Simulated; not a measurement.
**CH₃ClFISi: one molecule under many settings**

Aim: run CH₃ClFISi under a spread of inputs, and see what each costs and gives.

The runs use an electronic-structure code, Gaussian basis; the settings change from run to run.

1 further run of the same task is left out (for a known fault of the program).

## Step 1: The relaxed structure

An earlier PBE0-D4 in a triple-zeta def2 set relaxation fixed the geometry. I takes a core potential in def2 sets; no spin-orbit term is included.

8 atoms, charge 0, spin multiplicity 1.

Atoms are counted from 1 here; the program's logs count them from 0.

Bond lengths: C1–Si2 1.840 Å, C1–H6 1.093 Å, C1–H7 1.092 Å, C1–H8 1.091 Å, Si2–F3 1.588 Å, Si2–Cl4 2.037 Å, Si2–I5 2.424 Å. Angles: Si2–C1–H6 109.7°, Si2–C1–H7 110.1°, Si2–C1–H8 110.3°, H6–C1–H7 109.1°, H6–C1–H8 108.9°, H7–C1–H8 108.8°, C1–Si2–F3 109.8°, C1–Si2–Cl4 111.0°, C1–Si2–I5 111.9°, F3–Si2–Cl4 107.0°, F3–Si2–I5 107.4°, Cl4–Si2–I5 109.5°.

## Step 2: B2GP-PLYP/def2-SVPD

Options: charge +1, multiplicity 2, atoms shaken by 0.08 Å, the search for lower states set to light.

Contents of in.yaml:

```yaml
crystal:
  periodic: [false, false, false]
  atoms:
    - {symbol: C, position_ang: [-0.733044, -0.384319, 0.378755]}
    - {symbol: Si, position_ang: [0.593233, 0.067377, -0.538314]}
    - {symbol: F, position_ang: [1.789088, -0.539873, -0.171167]}
    - {symbol: Cl, position_ang: [0.142719, -0.423208, -2.306666]}
    - {symbol: I, position_ang: [1.091307, 2.553957, -0.475057]}
    - {symbol: H, position_ang: [-0.972852, -1.420807, 0.824579]}
    - {symbol: H, position_ang: [-0.504144, -0.310720, 1.560439]}
    - {symbol: H, position_ang: [-1.693766, 0.171127, 0.417397]}
basis:
  gaussian: {orbitals: def2-SVPD}
total_charge: 1
magnetization: {spin_polarized: true, initial_magnetization: 1}
hamiltonian: {xc: {name: B2GP-PLYP}}
scf: {lower_state_search: light}
output: {forces: true}
```

Run with:

```bash
$ dft run in.yaml --threads 4 --pin off --events-out ev --progress --plain --max-ram 10444MiB
```

Output, shortened:

```text
Functional definition: B2GP-PLYP
  name "B2GP-PLYP"
  cite "Karton, Tarnopolsky, Lamère, Schatz & Martin, J. Phys. Chem. A 112, 12868 (2008) doi:10.1021/jp801805p"
  cite "Becke, Phys. Rev. A 38, 3098 (1988) doi:10.1103/PhysRevA.38.3098"
  cite "Lee, Yang & Parr, Phys. Rev. B 37, 785 (1988) doi:10.1103/PhysRevB.37.785"
[...]
1578 factors; integrals over basis functions are off by at most 1.2e-3 eV
[...]
mean field -32255.48887771 eV, -1185.3673527003 hartree, gradient 1.5e-6 eV, S^2 0.754543; 3 other end points of the search recorded, 0 dependent functions left out
16 core orbitals not correlated: weight in the atoms' cores, before any rotation towards them, 1.000 or more for the frozen orbitals, at most 0.000 for the correlated occupied ones
reference -32255.48902031 eV, -1185.3673579405 hartree; 21, 20 occupied and 116, 117 virtual orbitals, 1578 factors
second order -21.47705501 eV of doubles, -0.00000000 eV of singles
[...]
Total energy: -32263.22076011 eV, -1185.6514941375 hartree
Atom 0 at    -0.733044    -0.384319     0.378755 Å, force    -4.420319    -1.286105     8.374488 eV/Å
Atom 1 at     0.593233     0.067377    -0.538314 Å, force    -8.897292     5.198663    -2.822667 eV/Å
Atom 2 at     1.789088    -0.539873    -0.171167 Å, force    12.783559    -5.650646     4.128069 eV/Å
Atom 3 at     0.142719    -0.423208    -2.306666 Å, force    -0.608678    -0.215621    -4.721401 eV/Å
Atom 4 at     1.091307     2.553957    -0.475057 Å, force     0.040710     0.646436    -0.069858 eV/Å
Atom 5 at    -0.972852    -1.420807     0.824579 Å, force     0.339878     0.354870    -2.330843 eV/Å
Atom 6 at    -0.504144    -0.310720     1.560439 Å, force     0.348469     1.181407    -1.776482 eV/Å
Atom 7 at    -1.693766     0.171127     0.417397 Å, force     0.413673    -0.229004    -0.781305 eV/Å
Dipole moment:    -0.251449     0.206262     0.454637 e Å
```

Wall time 22 s (4 threads of Intel Xeon Platinum 8488C, shared host); peak memory 0.99 GiB.

Largest force 14.574 eV/Å, ⟨S²⟩ 0.755.

## Step 3: PBEsol/def2-mTZVPP

This run has D3(BJ) dispersion.

Contents of in.yaml:

```yaml
crystal:
  periodic: [false, false, false]
  atoms:
    - {symbol: C, position_ang: [-0.764663, -0.337300, 0.625597]}
    - {symbol: Si, position_ang: [0.646022, 0.129852, -0.459878]}
    - {symbol: F, position_ang: [1.966710, -0.606984, 0.026090]}
    - {symbol: Cl, position_ang: [0.312811, -0.454316, -2.382934]}
    - {symbol: I, position_ang: [1.083170, 2.513677, -0.401979]}
    - {symbol: H, position_ang: [-0.915591, -1.418836, 0.587940]}
    - {symbol: H, position_ang: [-0.558167, -0.041535, 1.656120]}
    - {symbol: H, position_ang: [-1.678090, 0.158444, 0.293242]}
basis:
  gaussian: {orbitals: def2-mTZVPP}
hamiltonian: {xc: {name: PBEsol}, dispersion: d3bj}
output: {forces: true}
```

Same command.

Output, shortened:

```text
Functional definition: PBEsol
  name "PBEsol"
  cite "Perdew et al., Phys. Rev. Lett. 100, 136406 (2008) doi:10.1103/PhysRevLett.100.136406"
  cite "Perdew, Burke & Ernzerhof, Phys. Rev. Lett. 77, 3865 (1996) doi:10.1103/PhysRevLett.77.3865"
  parent pbesol
[...]
1329 factors; their error is unknown
[...]
mean field -32241.31673733 eV, -1184.8465361476 hartree, gradient 1.4e-5 eV, S^2 0.000000; 0 other end points of the search recorded, 0 dependent functions left out
[...]
reference -32241.31677448 eV, -1184.8465375126 hartree; 37, 37 occupied and 111, 111 virtual orbitals, 1329 factors
Total energy: -32241.43003278 eV, -1184.8506996786 hartree
Atom 0 at    -0.764663    -0.337300     0.625597 Å, force     0.161508     0.051792    -0.123233 eV/Å
Atom 1 at     0.646022     0.129852    -0.459878 Å, force    -0.401781     0.244301     0.039391 eV/Å
Atom 2 at     1.966710    -0.606984     0.026090 Å, force     0.540382    -0.304695     0.198402 eV/Å
Atom 3 at     0.312811    -0.454316    -2.382934 Å, force    -0.058057    -0.106743    -0.334822 eV/Å
Atom 4 at     1.083170     2.513677    -0.401979 Å, force     0.036840     0.205336     0.007990 eV/Å
Atom 5 at    -0.915591    -1.418836     0.587940 Å, force    -0.047572    -0.353695    -0.015679 eV/Å
Atom 6 at    -0.558167    -0.041535     1.656120 Å, force     0.066533     0.100500     0.332781 eV/Å
Atom 7 at    -1.678090     0.158444     0.293242 Å, force    -0.297853     0.163205    -0.104830 eV/Å
Dipole moment:    -0.351910    -0.059009     0.227445 e Å
```

Run time: 1.1 s. Hardware: 4 threads of Intel Xeon Platinum 8488C, shared host.

Largest force 0.651 eV/Å, dipole 2.03 D.

## Step 4: HF/ANO-RCC-VTZP

Set apart from the defaults: charge -1, multiplicity 2, atoms shaken by 0.08 Å.

Contents of in.yaml:

```yaml
crystal:
  periodic: [false, false, false]
  atoms:
    - {symbol: C, position_ang: [-0.798138, -0.434168, 0.623564]}
    - {symbol: Si, position_ang: [0.608543, 0.100546, -0.299691]}
    - {symbol: F, position_ang: [1.974019, -0.485770, -0.059601]}
    - {symbol: Cl, position_ang: [0.487151, -0.540536, -2.393804]}
    - {symbol: I, position_ang: [0.847098, 2.500771, -0.335839]}
    - {symbol: H, position_ang: [-1.032260, -1.498677, 0.627077]}
    - {symbol: H, position_ang: [-0.629931, -0.047919, 1.712509]}
    - {symbol: H, position_ang: [-1.676896, 0.269269, 0.286854]}
basis:
  gaussian: {orbitals: ANO-RCC-VTZP}
total_charge: -1
magnetization: {spin_polarized: true, initial_magnetization: 1}
hamiltonian: {xc: {name: HF}}
output: {forces: true}
```

The command is unchanged.

Output, shortened:

```text
Functional definition: HF
  name "HF"
  cite "Fock, Z. Phys. 61, 126 (1930) doi:10.1007/BF01340294"
  parent pbe
[...]
1587 factors; integrals over basis functions are off by at most 1.2e-3 eV
[...]
mean field -217758.87414198 eV, -8002.4910224515 hartree, gradient 6.0e-6 eV, S^2 0.750612; 3 other end points of the search recorded, 0 dependent functions left out
[...]
reference -217758.87414198 eV, -8002.4910224515 hartree; 52, 51 occupied and 186, 187 virtual orbitals, 1587 factors
Total energy: -217758.87414198 eV, -8002.4910224515 hartree
Relativity: scalar
Atom 0 at    -0.798138    -0.434168     0.623564 Å, force    -2.278050     2.108255     2.514701 eV/Å
Atom 1 at     0.608543     0.100546    -0.299691 Å, force    -1.399584     0.247265    -3.372969 eV/Å
Atom 2 at     1.974019    -0.485770    -0.059601 Å, force     2.808504    -1.087497     1.246900 eV/Å
Atom 3 at     0.487151    -0.540536    -2.393804 Å, force    -0.285154     0.510918     1.001180 eV/Å
Atom 4 at     0.847098     2.500771    -0.335839 Å, force     0.094948     0.668183     0.028293 eV/Å
Atom 5 at    -1.032260    -1.498677     0.627077 Å, force    -0.089284     0.542143    -0.021799 eV/Å
Atom 6 at    -0.629931    -0.047919     1.712509 Å, force    -0.288311    -1.125973    -1.845965 eV/Å
Atom 7 at    -1.676896     0.269269     0.286854 Å, force     1.436930    -1.863295     0.449658 eV/Å
Dipole moment:     1.329862     1.588617    -1.489770 e Å
```

Run time: 57 s. Hardware: 4 threads of Intel Xeon Platinum 8488C, shared host; peak memory 1.4 GiB.

Largest force 3.995 eV/Å, ⟨S²⟩ 0.751.

## Step 5: revPBE/def2-mTZVP

Contents of in.yaml:

```yaml
crystal:
  periodic: [false, false, false]
  atoms:
    - {symbol: C, position_ang: [-0.764663, -0.337300, 0.625597]}
    - {symbol: Si, position_ang: [0.646022, 0.129852, -0.459878]}
    - {symbol: F, position_ang: [1.966710, -0.606984, 0.026090]}
    - {symbol: Cl, position_ang: [0.312811, -0.454316, -2.382934]}
    - {symbol: I, position_ang: [1.083170, 2.513677, -0.401979]}
    - {symbol: H, position_ang: [-0.915591, -1.418836, 0.587940]}
    - {symbol: H, position_ang: [-0.558167, -0.041535, 1.656120]}
    - {symbol: H, position_ang: [-1.678090, 0.158444, 0.293242]}
basis:
  gaussian: {orbitals: def2-mTZVP}
hamiltonian: {xc: {name: revPBE}}
output: {forces: true}
```

Same command.

Output, shortened:

```text
Functional definition: revPBE
  name "revPBE"
  cite "Zhang & Yang, Phys. Rev. Lett. 80, 890 (1998) doi:10.1103/PhysRevLett.80.890"
  cite "Perdew, Burke & Ernzerhof, Phys. Rev. Lett. 77, 3865 (1996) doi:10.1103/PhysRevLett.77.3865"
[...]
1215 factors; their error is unknown
[...]
mean field -32303.81347867 eV, -1187.1432490298 hartree, gradient 3.9e-5 eV, S^2 0.000000; 0 other end points of the search recorded, 0 dependent functions left out
[...]
reference -32303.81352868 eV, -1187.1432508679 hartree; 37, 37 occupied and 90, 90 virtual orbitals, 1215 factors
Total energy: -32303.81352868 eV, -1187.1432508679 hartree
Atom 0 at    -0.764663    -0.337300     0.625597 Å, force    -0.124488    -0.033732     0.078255 eV/Å
Atom 1 at     0.646022     0.129852    -0.459878 Å, force    -0.527767     0.422944    -0.061772 eV/Å
Atom 2 at     1.966710    -0.606984     0.026090 Å, force     1.043411    -0.601419     0.399200 eV/Å
Atom 3 at     0.312811    -0.454316    -2.382934 Å, force    -0.140166    -0.254831    -0.739638 eV/Å
Atom 4 at     1.083170     2.513677    -0.401979 Å, force     0.112538     0.607083     0.032195 eV/Å
Atom 5 at    -0.915591    -1.418836     0.587940 Å, force    -0.089690    -0.262662     0.041613 eV/Å
Atom 6 at    -0.558167    -0.041535     1.656120 Å, force    -0.013148     0.039634     0.266862 eV/Å
Atom 7 at    -1.678090     0.158444     0.293242 Å, force    -0.260690     0.082983    -0.016715 eV/Å
Dipole moment:    -0.344439    -0.019564     0.237243 e Å
```

Wall time 0.95 s (4 threads of Intel Xeon Platinum 8488C, shared host).

Largest force 1.269 eV/Å, dipole 2.01 D.

## Step 6: wB97X-V/def2-mTZVP

in.yaml: that of step 5 with these lines changed.

```diff
@@ -13,3 +13,2 @@
   gaussian: {orbitals: def2-mTZVP}
-hamiltonian: {xc: {name: revPBE}}
-output: {forces: true}
+hamiltonian: {xc: {name: wB97X-V}}
```

Launched as before.

Output, shortened:

```text
Functional definition: wB97X-V
  name "wB97X-V"
  cite "Mardirossian & Head-Gordon, Phys. Chem. Chem. Phys. 16, 9904 (2014) doi:10.1039/C3CP54374A"
  cite "Becke, J. Chem. Phys. 107, 8554 (1997) doi:10.1063/1.475007"
  cite "Vydrov & Van Voorhis, J. Chem. Phys. 133, 244103 (2010) doi:10.1063/1.3521275"
[...]
      + integral(e_c_pw_opposite_spin*poly(b97_u_opposite, cos0, cos1)) + vv10(b, c)
1131 factors; integrals over basis functions are off by at most 1.2e-3 eV
317 factors; integrals over basis functions are off by at most 1.2e-5 eV
[...]
mean field -32303.49341695 eV, -1187.1314869785 hartree, gradient 4.9e-5 eV, S^2 0.000000; 0 other end points of the search recorded, 0 dependent functions left out
reference -32303.49341505 eV, -1187.1314869089 hartree; 37, 37 occupied and 90, 90 virtual orbitals, 1131 factors
Total energy: -32303.49341505 eV, -1187.1314869089 hartree
```

Run time: 3.4 s. Hardware: 4 threads of Intel Xeon Platinum 8488C, shared host.

## Step 7: r2SCAN/ANO-RCC-VTZP

Set apart from the defaults: a grid of angular degree 47, D4 dispersion, the search for lower states set to off.

in.yaml: that of step 6 with these lines changed.

```diff
@@ -12,3 +12,5 @@
 basis:
-  gaussian: {orbitals: def2-mTZVP}
-hamiltonian: {xc: {name: wB97X-V}}
+  gaussian: {orbitals: ANO-RCC-VTZP, final_grid: {core_spheres: 20, valence_spheres: 16, degree: 47}}
+hamiltonian: {xc: {name: r2SCAN}, dispersion: d4}
+scf: {lower_state_search: off}
+output: {forces: true}
```

Launched as before.

Output, shortened:

```text
Functional definition: r2SCAN
  name "r2SCAN"
  cite "Furness, Kaplan, Ning, Perdew & Sun, J. Phys. Chem. Lett. 11, 8208 (2020) doi:10.1021/acs.jpclett.0c02405"
  cite "Furness, Kaplan, Ning, Perdew & Sun, J. Phys. Chem. Lett. 11, 9248 (2020) doi:10.1021/acs.jpclett.0c03077"
  parent r2scan
[...]
1873 factors; their error is unknown
[...]
mean field -217891.72333723 eV, -8007.3731403284 hartree, gradient 4.0e-6 eV, S^2 0.000000; 0 other end points of the search recorded, 0 dependent functions left out
[...]
reference -217891.72335757 eV, -8007.3731410762 hartree; 51, 51 occupied and 187, 187 virtual orbitals, 1873 factors
Total energy: -217891.78330936 eV, -8007.3753442638 hartree
Relativity: scalar
Atom 0 at    -0.764663    -0.337300     0.625597 Å, force    -0.026418    -0.011630     0.024893 eV/Å
Atom 1 at     0.646022     0.129852    -0.459878 Å, force    -0.246986     0.106158     0.003176 eV/Å
Atom 2 at     1.966710    -0.606984     0.026090 Å, force     0.261227    -0.155027     0.099687 eV/Å
Atom 3 at     0.312811    -0.454316    -2.382934 Å, force    -0.022279    -0.062405    -0.140134 eV/Å
Atom 4 at     1.083170     2.513677    -0.401979 Å, force     0.030805     0.129904     0.013120 eV/Å
Atom 5 at    -0.915591    -1.418836     0.587940 Å, force    -0.002087     0.029433     0.005752 eV/Å
Atom 6 at    -0.558167    -0.041535     1.656120 Å, force    -0.018276    -0.013034    -0.031214 eV/Å
Atom 7 at    -1.678090     0.158444     0.293242 Å, force     0.024014    -0.023399     0.024719 eV/Å
Dipole moment:    -0.355587    -0.062176     0.229785 e Å
Checks for a lower state left out: stability, starts, cluster_reference, orbital_swaps, neighbouring_geometries, increment
```

Wall time 7 s (4 threads of Intel Xeon Platinum 8488C, shared host); peak memory 0.62 GiB.

Largest force 0.320 eV/Å, dipole 2.06 D.

## Step 8: wB97/x2c-TZVPPall

Set apart from the defaults: charge +1, multiplicity 2, atoms shaken by 0.15 Å.

Contents of in.yaml:

```yaml
crystal:
  periodic: [false, false, false]
  atoms:
    - {symbol: C, position_ang: [-0.565797, -0.024058, 0.275707]}
    - {symbol: Si, position_ang: [0.791849, 0.251125, -0.538411]}
    - {symbol: F, position_ang: [1.834917, -0.495604, -0.015445]}
    - {symbol: Cl, position_ang: [0.161548, -0.618336, -2.131320]}
    - {symbol: I, position_ang: [1.149561, 2.412674, -0.354148]}
    - {symbol: H, position_ang: [-1.127445, -1.765227, 0.525815]}
    - {symbol: H, position_ang: [-0.802495, -0.431003, 1.627869]}
    - {symbol: H, position_ang: [-1.731107, 0.282095, 0.460654]}
basis:
  gaussian: {orbitals: x2c-TZVPPall}
total_charge: 1
magnetization: {spin_polarized: true, initial_magnetization: 1}
hamiltonian: {xc: {name: wB97}}
output: {forces: true}
```

The command is unchanged.

Output, shortened:

```text
Functional definition: wB97
  name "wB97"
  cite "Chai & Head-Gordon, J. Chem. Phys. 128, 084106 (2008) doi:10.1063/1.2834918"
  cite "Becke, J. Chem. Phys. 107, 8554 (1997) doi:10.1063/1.475007"
[...]
  # The coefficients of nought are those of the uniform gas.
[...]
      + integral(e_c_pw_opposite_spin*poly(b97_u_opposite, 1, cos1, cos2, cos3, cos4))
1603 factors; their error is unknown
404 factors; integrals over basis functions are off by at most 2.8e-5 eV
[...]
mean field -217898.53156353 eV, -8007.6233380302 hartree, gradient 5.5e-5 eV, S^2 0.779793; 2 other end points of the search recorded, 0 dependent functions left out
[...]
reference -217898.53155552 eV, -8007.6233377359 hartree; 51, 50 occupied and 197, 198 virtual orbitals, 1603 factors
Total energy: -217898.53155552 eV, -8007.6233377359 hartree
Relativity: scalar
Atom 0 at    -0.565797    -0.024058     0.275707 Å, force   -13.395849    -3.378386    11.013186 eV/Å
Atom 1 at     0.791849     0.251125    -0.538411 Å, force    -1.883074     5.124232    -7.253026 eV/Å
Atom 2 at     1.834917    -0.495604    -0.015445 Å, force     9.961296    -6.841774     4.829550 eV/Å
Atom 3 at     0.161548    -0.618336    -2.131320 Å, force    -0.729873    -1.044443    -2.932682 eV/Å
Atom 4 at     1.149561     2.412674    -0.354148 Å, force     0.384710     3.652428     0.180143 eV/Å
Atom 5 at    -1.127445    -1.765227     0.525815 Å, force     0.932659     1.821773    -0.303402 eV/Å
Atom 6 at    -0.802495    -0.431003     1.627869 Å, force     1.761703     0.523286    -3.478896 eV/Å
Atom 7 at    -1.731107     0.282095     0.460654 Å, force     2.968428     0.142885    -2.054873 eV/Å
Dipole moment:    -1.086981    -0.865537     0.707693 e Å
```

It took 16 s on 4 threads of Intel Xeon Platinum 8488C, shared host; peak memory 0.87 GiB.

Largest force 17.668 eV/Å, ⟨S²⟩ 0.780.

## Step 9: PBE0-DH/def2-mTZVPP

This run has a point charge of -1.00 e beside it.

Contents of in.yaml:

```yaml
crystal:
  periodic: [false, false, false]
  atoms:
    - {symbol: C, position_ang: [-0.764663, -0.337300, 0.625597]}
    - {symbol: Si, position_ang: [0.646022, 0.129852, -0.459878]}
    - {symbol: F, position_ang: [1.966710, -0.606984, 0.026090]}
    - {symbol: Cl, position_ang: [0.312811, -0.454316, -2.382934]}
    - {symbol: I, position_ang: [1.083170, 2.513677, -0.401979]}
    - {symbol: H, position_ang: [-0.915591, -1.418836, 0.587940]}
    - {symbol: H, position_ang: [-0.558167, -0.041535, 1.656120]}
    - {symbol: H, position_ang: [-1.678090, 0.158444, 0.293242]}
basis:
  gaussian: {orbitals: def2-mTZVPP, point_charges: [{charge: -1.00, position_ang: [4.494, -0.409, 0.029]}]}
hamiltonian: {xc: {name: PBE0-DH}}
```

The command is unchanged.

Output, shortened:

```text
Functional definition: PBE0-DH
  name "PBE0-DH"
  cite "Brémond & Adamo, J. Chem. Phys. 135, 024106 (2011) doi:10.1063/1.3604569"
  cite "Perdew, Burke & Ernzerhof, Phys. Rev. Lett. 77, 3865 (1996) doi:10.1103/PhysRevLett.77.3865"
[...]
1353 factors; integrals over basis functions are off by at most 1.3e-3 eV
[...]
mean field -32290.33929789 eV, -1186.6480820195 hartree, gradient 3.7e-6 eV, S^2 0.000000; 0 other end points of the search recorded, 0 dependent functions left out
16 core orbitals not correlated: weight in the atoms' cores, before any rotation towards them, 1.000 or more for the frozen orbitals, at most 0.000 for the correlated occupied ones
reference -32290.33931614 eV, -1186.6480826902 hartree; 21, 21 occupied and 111, 111 virtual orbitals, 1353 factors
second order -26.05167782 eV of doubles, -0.00000000 eV of singles
Total energy: -32293.59577587 eV, -1186.7677553779 hartree
```

It took 2.1 s on 4 threads of Intel Xeon Platinum 8488C, shared host.

## Step 10: The runs in one table

```tsv
level	charge	multiplicity	geometry	functions	energy (eV)	time
B2GP-PLYP/def2-SVPD	1	2	shaken	153	-32263.221	22 s
PBEsol/def2-mTZVPP	0	1	relaxed	148	-32241.430	1.1 s
HF/ANO-RCC-VTZP	-1	2	shaken	238	-217758.874	57 s
revPBE/def2-mTZVP	0	1	relaxed	127	-32303.814	0.95 s
wB97X-V/def2-mTZVP	0	1	relaxed	127	-32303.493	3.4 s
r2SCAN/ANO-RCC-VTZP	0	1	relaxed	238	-217891.783	7 s
wB97/x2c-TZVPPall	1	2	shaken	248	-217898.532	16 s
PBE0-DH/def2-mTZVPP	0	1	relaxed, point charge	148	-32293.596	2.1 s
```

## Step 11: Outcome

| quantity | value |
| --- | --- |
| runs | 8 |
| quickest | revPBE/def2-mTZVP, 0.95 s |
| slowest | HF/ANO-RCC-VTZP, 57 s |
| spread of total energies, same state and geometry | 185650.4 eV |
| dipole, same state and geometry | 2.01 to 2.06 D |

Run time spans a factor of 59, from revPBE/def2-mTZVP to HF/ANO-RCC-VTZP. The jobs differ in tasks and options as well as level. The totals spread over 185650 eV; they can't be compared across methods or bases. Some of these runs are scalar-relativistic and others not, which shifts the totals of all-electron atoms past neon by eV; core potentials, where a basis has them, take the core out of the total altogether. At the PBE0-D4/def2-TZVP geometry and in the same state, runs without warnings or point charges leave forces up to 1.27 eV/Å (revPBE/def2-mTZVP). At that geometry and state the dipole changes by 2 % between the lowest and highest value.
